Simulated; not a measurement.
# AlGeH5 (singlet): B2PLYP, RKS PBE0, RPA-PBE over a scan of the distance Al2–H7, cc-pVDZ

How well do these functionals follow the top wave-function level for AlGeH5 (singlet) over a scan of the distance Al2–H7?

The runs use an electronic-structure code, Gaussian basis; cc-pVDZ, all electrons in the functionals, frozen cores in the correlation of double hybrids and RPA.

Plan: B2PLYP, RKS PBE0, RPA-PBE, at 1.301 Å; 1.458 Å; 1.588 Å; 1.771 Å; 1.974 Å; 2.166 Å; 2.584 Å; 2.981 Å; 3.480 Å; 4.222 Å; 5.442 Å (not every functional at every point).

26 further runs of the same task are left out: 1 for a mislabelled method, 18 that didn't finish, 7 set aside as unsound or not needed.

## 1. What is computed

The geometry derives from a PBE0/def2-TZVP stationary point (not a proven minimum). One bond is set to the value named and the two fragments are kept rigid. No spin-orbit coupling is included. The filled d shell of Ge may be among the frozen orbitals whatever the setting's name suggests; the logs give the count.

7 atoms, charge 0, spin multiplicity 1.

Atoms are counted from 1 here; the program's logs count them from 0.

Bond lengths: Ge1–Al2 2.479 Å, Ge1–H3 1.541 Å, Ge1–H4 1.543 Å, Ge1–H5 1.543 Å, Al2–H6 1.588 Å, Al2–H7 1.588 Å. Angles: Al2–Ge1–H3 113.9°, Al2–Ge1–H4 111.3°, Al2–Ge1–H5 111.3°, H3–Ge1–H4 106.9°, H3–Ge1–H5 106.9°, H4–Ge1–H5 106.0°, Ge1–Al2–H6 121.3°, Ge1–Al2–H7 119.4°, H6–Al2–H7 119.3°.

No dispersion term is added.

The geometry shown and the zero of energy belong to the point 1.588 Å. The yardstick, RCCSDT(Q), and other wave-function levels (R restricted, U unrestricted, valence and pair active spaces) come from earlier runs.

## 2. B2PLYP, 1.301 Å

Contents of in.yaml:

```yaml
crystal:
  periodic: [false, false, false]
  atoms:
    - {symbol: Ge, position_ang: [0.000000, -0.001509, 0.684022]}
    - {symbol: Al, position_ang: [0.000000, -0.001383, -1.794691]}
    - {symbol: H, position_ang: [0.000000, 1.406617, 1.308956]}
    - {symbol: H, position_ang: [1.232737, -0.741159, 1.245093]}
    - {symbol: H, position_ang: [-1.232737, -0.741159, 1.245093]}
    - {symbol: H, position_ang: [0.000000, 1.355767, -2.618720]}
    - {symbol: H, position_ang: [0.000000, -1.134302, -2.434297]}
basis:
  gaussian: {orbitals: cc-pVDZ}
hamiltonian: {xc: {name: B2PLYP}}
correlation: {electrons: outside_noble_gas}
```

Launch:

```sh
dft run in.yaml --threads 1 --pin off --events-out ev --progress --plain --max-ram 2393MiB
```

The program printed, shortened:

```text
Functional definition: B2PLYP
  name "B2PLYP"
  cite "Grimme, J. Chem. Phys. 124, 034108 (2006) doi:10.1063/1.2148954"
  cite "Becke, Phys. Rev. A 38, 3098 (1988) doi:10.1103/PhysRevA.38.3098"
  cite "Lee, Yang & Parr, Phys. Rev. B 37, 785 (1988) doi:10.1103/PhysRevB.37.785"
[...]
721 factors; integrals over basis functions are off by at most 9.8e-4 eV
[...]
mean field -63177.59577627 eV, -2321.7338214653 hartree, gradient 9.4e-6 eV, S^2 0.000000; 0 other end points of the search recorded, 0 dependent functions left out
19 core orbitals not correlated: weight in the atoms' cores, before any rotation towards them, 0.999 or more for the frozen orbitals, at most 0.001 for the correlated occupied ones
reference -63177.59595012 eV, -2321.7338278541 hartree; 6, 6 occupied and 45, 45 virtual orbitals, 721 factors
second order -5.77837956 eV of doubles, -0.00000000 eV of singles
Total energy: -63179.15611260 eV, -2321.7911627678 hartree
```

Run time: 3 s. Hardware: 1 thread of Arm Neoverse V2, shared host.

## 3. B2PLYP, 1.458 Å

Contents of in.yaml:

```yaml
crystal:
  periodic: [false, false, false]
  atoms:
    - {symbol: Ge, position_ang: [0.000000, -0.000192, 0.684765]}
    - {symbol: Al, position_ang: [0.000000, -0.000066, -1.793948]}
    - {symbol: H, position_ang: [0.000000, 1.407934, 1.309699]}
    - {symbol: H, position_ang: [1.232737, -0.739842, 1.245836]}
    - {symbol: H, position_ang: [-1.232737, -0.739842, 1.245836]}
    - {symbol: H, position_ang: [0.000000, 1.357084, -2.617977]}
    - {symbol: H, position_ang: [0.000000, -1.269702, -2.510739]}
basis:
  gaussian: {orbitals: cc-pVDZ}
hamiltonian: {xc: {name: B2PLYP}}
correlation: {electrons: outside_noble_gas}
```

Same command.

The program printed, shortened:

```text
Functional definition: B2PLYP
  name "B2PLYP"
  cite "Grimme, J. Chem. Phys. 124, 034108 (2006) doi:10.1063/1.2148954"
  cite "Becke, Phys. Rev. A 38, 3098 (1988) doi:10.1103/PhysRevA.38.3098"
  cite "Lee, Yang & Parr, Phys. Rev. B 37, 785 (1988) doi:10.1103/PhysRevB.37.785"
[...]
721 factors; integrals over basis functions are off by at most 9.8e-4 eV
[...]
mean field -63178.27214009 eV, -2321.7586773775 hartree, gradient 3.0e-6 eV, S^2 0.000000; 0 other end points of the search recorded, 0 dependent functions left out
19 core orbitals not correlated: weight in the atoms' cores, before any rotation towards them, 0.999 or more for the frozen orbitals, at most 0.001 for the correlated occupied ones
reference -63178.27231360 eV, -2321.7586837538 hartree; 6, 6 occupied and 45, 45 virtual orbitals, 721 factors
second order -5.77344457 eV of doubles, -0.00000000 eV of singles
Total energy: -63179.83114364 eV, -2321.8159697010 hartree
```

Run time: 3 s. Hardware: 1 thread of Arm Neoverse V2, shared host.

## 4. B2PLYP, 1.588 Å

Contents of in.yaml:

```yaml
crystal:
  periodic: [false, false, false]
  atoms:
    - {symbol: Ge, position_ang: [0.000000, 0.000899, 0.685381]}
    - {symbol: Al, position_ang: [0.000000, 0.001025, -1.793332]}
    - {symbol: H, position_ang: [0.000000, 1.409025, 1.310315]}
    - {symbol: H, position_ang: [1.232737, -0.738751, 1.246452]}
    - {symbol: H, position_ang: [-1.232737, -0.738751, 1.246452]}
    - {symbol: H, position_ang: [0.000000, 1.358175, -2.617361]}
    - {symbol: H, position_ang: [0.000000, -1.381914, -2.574090]}
basis:
  gaussian: {orbitals: cc-pVDZ}
hamiltonian: {xc: {name: B2PLYP}}
correlation: {electrons: outside_noble_gas}
```

Launched as before.

The program printed, shortened:

```text
Functional definition: B2PLYP
  name "B2PLYP"
  cite "Grimme, J. Chem. Phys. 124, 034108 (2006) doi:10.1063/1.2148954"
  cite "Becke, Phys. Rev. A 38, 3098 (1988) doi:10.1103/PhysRevA.38.3098"
  cite "Lee, Yang & Parr, Phys. Rev. B 37, 785 (1988) doi:10.1103/PhysRevB.37.785"
[...]
721 factors; integrals over basis functions are off by at most 9.8e-4 eV
[...]
mean field -63178.40421316 eV, -2321.7635309731 hartree, gradient 3.4e-6 eV, S^2 0.000000; 0 other end points of the search recorded, 0 dependent functions left out
19 core orbitals not correlated: weight in the atoms' cores, before any rotation towards them, 0.999 or more for the frozen orbitals, at most 0.001 for the correlated occupied ones
reference -63178.40438679 eV, -2321.7635373539 hartree; 6, 6 occupied and 45, 45 virtual orbitals, 721 factors
second order -5.77894238 eV of doubles, -0.00000000 eV of singles
Total energy: -63179.96470123 eV, -2321.8208778520 hartree
```

It took 2.9 s on 1 thread of Arm Neoverse V2, shared host.

## 5. B2PLYP, 1.771 Å

Contents of in.yaml:

```yaml
crystal:
  periodic: [false, false, false]
  atoms:
    - {symbol: Ge, position_ang: [0.000000, 0.002433, 0.686247]}
    - {symbol: Al, position_ang: [0.000000, 0.002559, -1.792466]}
    - {symbol: H, position_ang: [0.000000, 1.410559, 1.311181]}
    - {symbol: H, position_ang: [1.232737, -0.737217, 1.247318]}
    - {symbol: H, position_ang: [-1.232737, -0.737217, 1.247318]}
    - {symbol: H, position_ang: [0.000000, 1.359709, -2.616495]}
    - {symbol: H, position_ang: [0.000000, -1.539639, -2.663136]}
basis:
  gaussian: {orbitals: cc-pVDZ}
hamiltonian: {xc: {name: B2PLYP}}
correlation: {electrons: outside_noble_gas}
```

The command is unchanged.

The program printed, shortened:

```text
Functional definition: B2PLYP
  name "B2PLYP"
  cite "Grimme, J. Chem. Phys. 124, 034108 (2006) doi:10.1063/1.2148954"
  cite "Becke, Phys. Rev. A 38, 3098 (1988) doi:10.1103/PhysRevA.38.3098"
  cite "Lee, Yang & Parr, Phys. Rev. B 37, 785 (1988) doi:10.1103/PhysRevB.37.785"
[...]
721 factors; integrals over basis functions are off by at most 1.1e-3 eV
[...]
mean field -63178.22485986 eV, -2321.7569398609 hartree, gradient 3.8e-6 eV, S^2 0.000000; 0 other end points of the search recorded, 0 dependent functions left out
19 core orbitals not correlated: weight in the atoms' cores, before any rotation towards them, 0.999 or more for the frozen orbitals, at most 0.001 for the correlated occupied ones
reference -63178.22503404 eV, -2321.7569462619 hartree; 6, 6 occupied and 45, 45 virtual orbitals, 721 factors
second order -5.80045723 eV of doubles, -0.00000000 eV of singles
Total energy: -63179.79115749 eV, -2321.8145002373 hartree
```

Run time: 3 s. Hardware: 1 thread of Arm Neoverse V2, shared host.

From 1.588 Å: +4.0 kcal/mol.

## 6. B2PLYP, 1.974 Å

Contents of in.yaml:

```yaml
crystal:
  periodic: [false, false, false]
  atoms:
    - {symbol: Ge, position_ang: [0.000000, 0.004135, 0.687208]}
    - {symbol: Al, position_ang: [0.000000, 0.004261, -1.791505]}
    - {symbol: H, position_ang: [0.000000, 1.412261, 1.312142]}
    - {symbol: H, position_ang: [1.232737, -0.735515, 1.248279]}
    - {symbol: H, position_ang: [-1.232737, -0.735515, 1.248279]}
    - {symbol: H, position_ang: [0.000000, 1.361411, -2.615534]}
    - {symbol: H, position_ang: [0.000000, -1.714711, -2.761975]}
basis:
  gaussian: {orbitals: cc-pVDZ}
hamiltonian: {xc: {name: B2PLYP}}
correlation: {electrons: outside_noble_gas}
```

Launched as before.

The program printed, shortened:

```text
Functional definition: B2PLYP
  name "B2PLYP"
  cite "Grimme, J. Chem. Phys. 124, 034108 (2006) doi:10.1063/1.2148954"
  cite "Becke, Phys. Rev. A 38, 3098 (1988) doi:10.1103/PhysRevA.38.3098"
  cite "Lee, Yang & Parr, Phys. Rev. B 37, 785 (1988) doi:10.1103/PhysRevB.37.785"
[...]
721 factors; integrals over basis functions are off by at most 1.2e-3 eV
[...]
mean field -63177.77108711 eV, -2321.7402640201 hartree, gradient 4.3e-6 eV, S^2 0.000000; 0 other end points of the search recorded, 0 dependent functions left out
19 core orbitals not correlated: weight in the atoms' cores, before any rotation towards them, 0.999 or more for the frozen orbitals, at most 0.001 for the correlated occupied ones
reference -63177.77126191 eV, -2321.7402704436 hartree; 6, 6 occupied and 45, 45 virtual orbitals, 721 factors
second order -5.84195808 eV of doubles, -0.00000000 eV of singles
Total energy: -63179.34859059 eV, -2321.7982362035 hartree
```

Run time: 2.9 s. Hardware: 1 thread of Arm Neoverse V2, shared host.

From 1.588 Å: +14.2 kcal/mol.

## 7. B2PLYP, 2.166 Å

Contents of in.yaml:

```yaml
crystal:
  periodic: [false, false, false]
  atoms:
    - {symbol: Ge, position_ang: [0.000000, 0.005745, 0.688117]}
    - {symbol: Al, position_ang: [0.000000, 0.005871, -1.790596]}
    - {symbol: H, position_ang: [0.000000, 1.413871, 1.313051]}
    - {symbol: H, position_ang: [1.232737, -0.733905, 1.249188]}
    - {symbol: H, position_ang: [-1.232737, -0.733905, 1.249188]}
    - {symbol: H, position_ang: [0.000000, 1.363021, -2.614625]}
    - {symbol: H, position_ang: [0.000000, -1.880295, -2.855458]}
basis:
  gaussian: {orbitals: cc-pVDZ}
hamiltonian: {xc: {name: B2PLYP}}
correlation: {electrons: outside_noble_gas}
```

The command is unchanged.

The program printed, shortened:

```text
Functional definition: B2PLYP
  name "B2PLYP"
  cite "Grimme, J. Chem. Phys. 124, 034108 (2006) doi:10.1063/1.2148954"
  cite "Becke, Phys. Rev. A 38, 3098 (1988) doi:10.1103/PhysRevA.38.3098"
  cite "Lee, Yang & Parr, Phys. Rev. B 37, 785 (1988) doi:10.1103/PhysRevB.37.785"
[...]
721 factors; integrals over basis functions are off by at most 1.0e-3 eV
[...]
mean field -63177.24448233 eV, -2321.7209116513 hartree, gradient 5.5e-6 eV, S^2 0.000000; 0 other end points of the search recorded, 0 dependent functions left out
19 core orbitals not correlated: weight in the atoms' cores, before any rotation towards them, 0.999 or more for the frozen orbitals, at most 0.001 for the correlated occupied ones
reference -63177.24465775 eV, -2321.7209180980 hartree; 6, 6 occupied and 45, 45 virtual orbitals, 721 factors
second order -5.89868163 eV of doubles, -0.00000000 eV of singles
Total energy: -63178.83730179 eV, -2321.7794466869 hartree
```

It took 3.1 s on 1 thread of Arm Neoverse V2, shared host.

From 1.588 Å: +26.0 kcal/mol.

## 8. B2PLYP, 2.584 Å

Contents of in.yaml:

```yaml
crystal:
  periodic: [false, false, false]
  atoms:
    - {symbol: Ge, position_ang: [0.000000, 0.009251, 0.690096]}
    - {symbol: Al, position_ang: [0.000000, 0.009377, -1.788617]}
    - {symbol: H, position_ang: [0.000000, 1.417377, 1.315030]}
    - {symbol: H, position_ang: [1.232737, -0.730399, 1.251167]}
    - {symbol: H, position_ang: [-1.232737, -0.730399, 1.251167]}
    - {symbol: H, position_ang: [0.000000, 1.366527, -2.612646]}
    - {symbol: H, position_ang: [0.000000, -2.240787, -3.058979]}
basis:
  gaussian: {orbitals: cc-pVDZ}
magnetization: {spin_polarized: true, initial_magnetization: 0}
hamiltonian: {xc: {name: B2PLYP}}
correlation: {electrons: outside_noble_gas}
```

Launched as before.

The program printed, shortened:

```text
Functional definition: B2PLYP
  name "B2PLYP"
  cite "Grimme, J. Chem. Phys. 124, 034108 (2006) doi:10.1063/1.2148954"
  cite "Becke, Phys. Rev. A 38, 3098 (1988) doi:10.1103/PhysRevA.38.3098"
  cite "Lee, Yang & Parr, Phys. Rev. B 37, 785 (1988) doi:10.1103/PhysRevB.37.785"
[...]
721 factors; integrals over basis functions are off by at most 1.0e-3 eV
[...]
mean field -63176.09775668 eV, -2321.6787702610 hartree, gradient 1.7e-6 eV, S^2 0.146747; 3 other end points of the search recorded, 0 dependent functions left out
19 core orbitals not correlated: weight in the atoms' cores, before any rotation towards them, 0.999 or more for the frozen orbitals, at most 0.001 for the correlated occupied ones
reference -63176.09793692 eV, -2321.6787768846 hartree; 6, 6 occupied and 45, 45 virtual orbitals, 721 factors
second order -5.86483999 eV of doubles, -0.00000000 eV of singles
Total energy: -63177.68144372 eV, -2321.7369696861 hartree
```

Wall time 11 s (1 thread of Arm Neoverse V2, shared host).

From the report: ⟨S²⟩ of the determinant 0.147 (pure singlet: 0.00).

From 1.588 Å: +52.7 kcal/mol.

## 9. B2PLYP, 2.981 Å

Contents of in.yaml:

```yaml
crystal:
  periodic: [false, false, false]
  atoms:
    - {symbol: Ge, position_ang: [0.000000, 0.012580, 0.691976]}
    - {symbol: Al, position_ang: [0.000000, 0.012706, -1.786737]}
    - {symbol: H, position_ang: [0.000000, 1.420706, 1.316910]}
    - {symbol: H, position_ang: [1.232737, -0.727070, 1.253047]}
    - {symbol: H, position_ang: [-1.232737, -0.727070, 1.253047]}
    - {symbol: H, position_ang: [0.000000, 1.369856, -2.610766]}
    - {symbol: H, position_ang: [0.000000, -2.583168, -3.252275]}
basis:
  gaussian: {orbitals: cc-pVDZ}
magnetization: {spin_polarized: true, initial_magnetization: 0}
hamiltonian: {xc: {name: B2PLYP}}
correlation: {electrons: outside_noble_gas}
```

The command is unchanged.

The program printed, shortened:

```text
Functional definition: B2PLYP
  name "B2PLYP"
  cite "Grimme, J. Chem. Phys. 124, 034108 (2006) doi:10.1063/1.2148954"
  cite "Becke, Phys. Rev. A 38, 3098 (1988) doi:10.1103/PhysRevA.38.3098"
  cite "Lee, Yang & Parr, Phys. Rev. B 37, 785 (1988) doi:10.1103/PhysRevB.37.785"
[...]
721 factors; integrals over basis functions are off by at most 1.0e-3 eV
[...]
mean field -63175.47346796 eV, -2321.6558280737 hartree, gradient 1.8e-6 eV, S^2 0.621271; 3 other end points of the search recorded, 0 dependent functions left out
19 core orbitals not correlated: weight in the atoms' cores, before any rotation towards them, 0.999 or more for the frozen orbitals, at most 0.001 for the correlated occupied ones
reference -63175.47365694 eV, -2321.6558350185 hartree; 6, 6 occupied and 45, 45 virtual orbitals, 721 factors
second order -5.38614525 eV of doubles, -0.00000000 eV of singles
Total energy: -63176.92791616 eV, -2321.7092780590 hartree
```

Run time: 12 s. Hardware: 1 thread of Arm Neoverse V2, shared host.

From the report: ⟨S²⟩ of the determinant 0.621 (pure singlet: 0.00). The determinant is far from a pure spin state, so its energy mixes those of several spin states (harmless only where they are near-degenerate, as at dissociation).

From 1.588 Å: +70.0 kcal/mol.

[end of part 1 of 3]
